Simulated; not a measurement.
**Ionisation energy and size from Sc to Zn**

Aim: how ionisation energy and size change along these elements, and how far this level of theory lands from NIST. Each species and its ion are run in their NIST ground configurations.

Method: scalar-relativistic Kohn-Sham, PBE, spin-polarised, spherical densities, point nucleus; open shells are filled with parallel spins first. Code: a radial shooting solver on a logarithmic mesh, Libxc functionals.

## (1) The system

| Property | Result |
| --- | --- |
| species | Sc, Ti, V, Cr, Mn, Fe, Co, Ni, Cu, Zn |
| runs | 20, each species and its next ion |

## (2) Sc, [Ar] 3d1 4s2

The run's settings:

```text
Z 21
configuration [Ar] 3d1 4s2
relativity scalar-relativistic
functional pbe,pbe
spin polarised
nucleus point
c 137.035999084
```

## (3) Sc⁺, [Ar] 3d1 4s1

The run's settings:

```text
Z 21
configuration [Ar] 3d1 4s1
relativity scalar-relativistic
functional pbe,pbe
spin polarised
nucleus point
c 137.035999084
```

## (4) Ti, [Ar] 3d2 4s2

The run's settings:

```text
Z 22
configuration [Ar] 3d2 4s2
relativity scalar-relativistic
functional pbe,pbe
spin polarised
nucleus point
c 137.035999084
```

## (5) Ti⁺, [Ar] 3d2 4s1

The run's settings:

```text
Z 22
configuration [Ar] 3d2 4s1
relativity scalar-relativistic
functional pbe,pbe
spin polarised
nucleus point
c 137.035999084
```

## (6) V, [Ar] 3d3 4s2

The run's settings:

```text
Z 23
configuration [Ar] 3d3 4s2
relativity scalar-relativistic
functional pbe,pbe
spin polarised
nucleus point
c 137.035999084
```

## (7) V⁺, [Ar] 3d4

The run's settings:

```text
Z 23
configuration [Ar] 3d4
relativity scalar-relativistic
functional pbe,pbe
spin polarised
nucleus point
c 137.035999084
```

## (8) Cr, [Ar] 3d5 4s1

The run's settings:

```text
Z 24
configuration [Ar] 3d5 4s1
relativity scalar-relativistic
functional pbe,pbe
spin polarised
nucleus point
c 137.035999084
```

## (9) Cr⁺, [Ar] 3d5

The run's settings:

```text
Z 24
configuration [Ar] 3d5
relativity scalar-relativistic
functional pbe,pbe
spin polarised
nucleus point
c 137.035999084
```

## (10) Mn, [Ar] 3d5 4s2

The run's settings:

```text
Z 25
configuration [Ar] 3d5 4s2
relativity scalar-relativistic
functional pbe,pbe
spin polarised
nucleus point
c 137.035999084
```

## (11) Mn⁺, [Ar] 3d5 4s1

The run's settings:

```text
Z 25
configuration [Ar] 3d5 4s1
relativity scalar-relativistic
functional pbe,pbe
spin polarised
nucleus point
c 137.035999084
```

## (12) Fe, [Ar] 3d6 4s2

The run's settings:

```text
Z 26
configuration [Ar] 3d6 4s2
relativity scalar-relativistic
functional pbe,pbe
spin polarised
nucleus point
c 137.035999084
```

## (13) Fe⁺, [Ar] 3d6 4s1

The run's settings:

```text
Z 26
configuration [Ar] 3d6 4s1
relativity scalar-relativistic
functional pbe,pbe
spin polarised
nucleus point
c 137.035999084
```

## (14) Co, [Ar] 3d7 4s2

The run's settings:

```text
Z 27
configuration [Ar] 3d7 4s2
relativity scalar-relativistic
functional pbe,pbe
spin polarised
nucleus point
c 137.035999084
```

## (15) Co⁺, [Ar] 3d8

The run's settings:

```text
Z 27
configuration [Ar] 3d8
relativity scalar-relativistic
functional pbe,pbe
spin polarised
nucleus point
c 137.035999084
```

## (16) Ni, [Ar] 3d8 4s2

The run's settings:

```text
Z 28
configuration [Ar] 3d8 4s2
relativity scalar-relativistic
functional pbe,pbe
spin polarised
nucleus point
c 137.035999084
```

## (17) Ni⁺, [Ar] 3d9

The run's settings:

```text
Z 28
configuration [Ar] 3d9
relativity scalar-relativistic
functional pbe,pbe
spin polarised
nucleus point
c 137.035999084
```

## (18) Cu, [Ar] 3d10 4s1

The run's settings:

```text
Z 29
configuration [Ar] 3d10 4s1
relativity scalar-relativistic
functional pbe,pbe
spin polarised
nucleus point
c 137.035999084
```

## (19) Cu⁺, [Ar] 3d10

The run's settings:

```text
Z 29
configuration [Ar] 3d10
relativity scalar-relativistic
functional pbe,pbe
spin polarised
nucleus point
c 137.035999084
```

## (20) Zn, [Ar] 3d10 4s2

The run's settings:

```text
Z 30
configuration [Ar] 3d10 4s2
relativity scalar-relativistic
functional pbe,pbe
spin polarised
nucleus point
c 137.035999084
```

## (21) Zn⁺, [Ar] 3d10 4s1

The run's settings:

```text
Z 30
configuration [Ar] 3d10 4s1
relativity scalar-relativistic
functional pbe,pbe
spin polarised
nucleus point
c 137.035999084
```

Before running it: what results should come out? Wanted: for each run, species; configuration; Δ-SCF; NIST; −ε(HOMO); its level; widest level; its <r>.

**Answer**, as computed:

```tsv
species	configuration	Δ-SCF (eV)	NIST (eV)	−ε(HOMO) (eV)	its level	widest level	its <r> (bohr)
Sc	[Ar] 3d1 4s2	6.461	6.561 (exp.)	3.512	3d	4s	3.77
Ti	[Ar] 3d2 4s2	6.705	6.828 (exp.)	4.174	4s	4s	3.61
V	[Ar] 3d3 4s2	5.966	6.746 (exp.)	4.283	4s	4s	3.48
Cr	[Ar] 3d5 4s1	7.396	6.767 (exp.)	3.723	3d	4s	3.32
Mn	[Ar] 3d5 4s2	7.236	7.434 (exp.)	4.464	4s	4s	3.28
Fe	[Ar] 3d6 4s2	7.836	7.902 (exp.)	4.851	4s	4s	3.11
Co	[Ar] 3d7 4s2	7.733	7.881 (exp.)	5.175	4s	4s	2.97
Ni	[Ar] 3d8 4s2	7.076	7.640 (exp.)	5.462	4s	4s	2.85
Cu	[Ar] 3d10 4s1	8.382	7.726 (exp.)	4.894	3d	4s	2.91
Zn	[Ar] 3d10 4s2	9.597	9.394 (exp.)	5.979	4s	4s	2.65
```

Reference values: NIST Atomic Spectra Database, measured. By these runs, which need not match the measured order, Zn holds its electron most tightly (9.597 eV) and V least (5.966 eV); the widest outer orbital is the 4s of Sc. The Δ-SCF values miss the measured or semi-empirical entries by -0.8 % in the signed mean; the largest miss is -11.6 % (V). For Sc, Cr, Cu the highest level isn't the widest one, so −ε(HOMO) and <r> belong to different orbitals, and Δ-SCF follows the ion's typed configuration. Open shells are spherical and high-spin; term and fine-structure splittings are not resolved.

**Sources of the measured values.**

NIST Atomic Spectra Database reports: ionisation energy of Sc 6.56149 eV; ionisation energy of Ti 6.82812 eV; ionisation energy of V 6.74619 eV; ionisation energy of Cr 6.76651 eV; ionisation energy of Mn 7.43404 eV; ionisation energy of Fe 7.90247 eV; ionisation energy of Co 7.88101 eV; ionisation energy of Ni 7.63988 eV.

Time and hardware: 20 timed runs behind this took 0.25 to 0.42 s of wall time each (median 0.3 s), on one thread (processor not recorded).
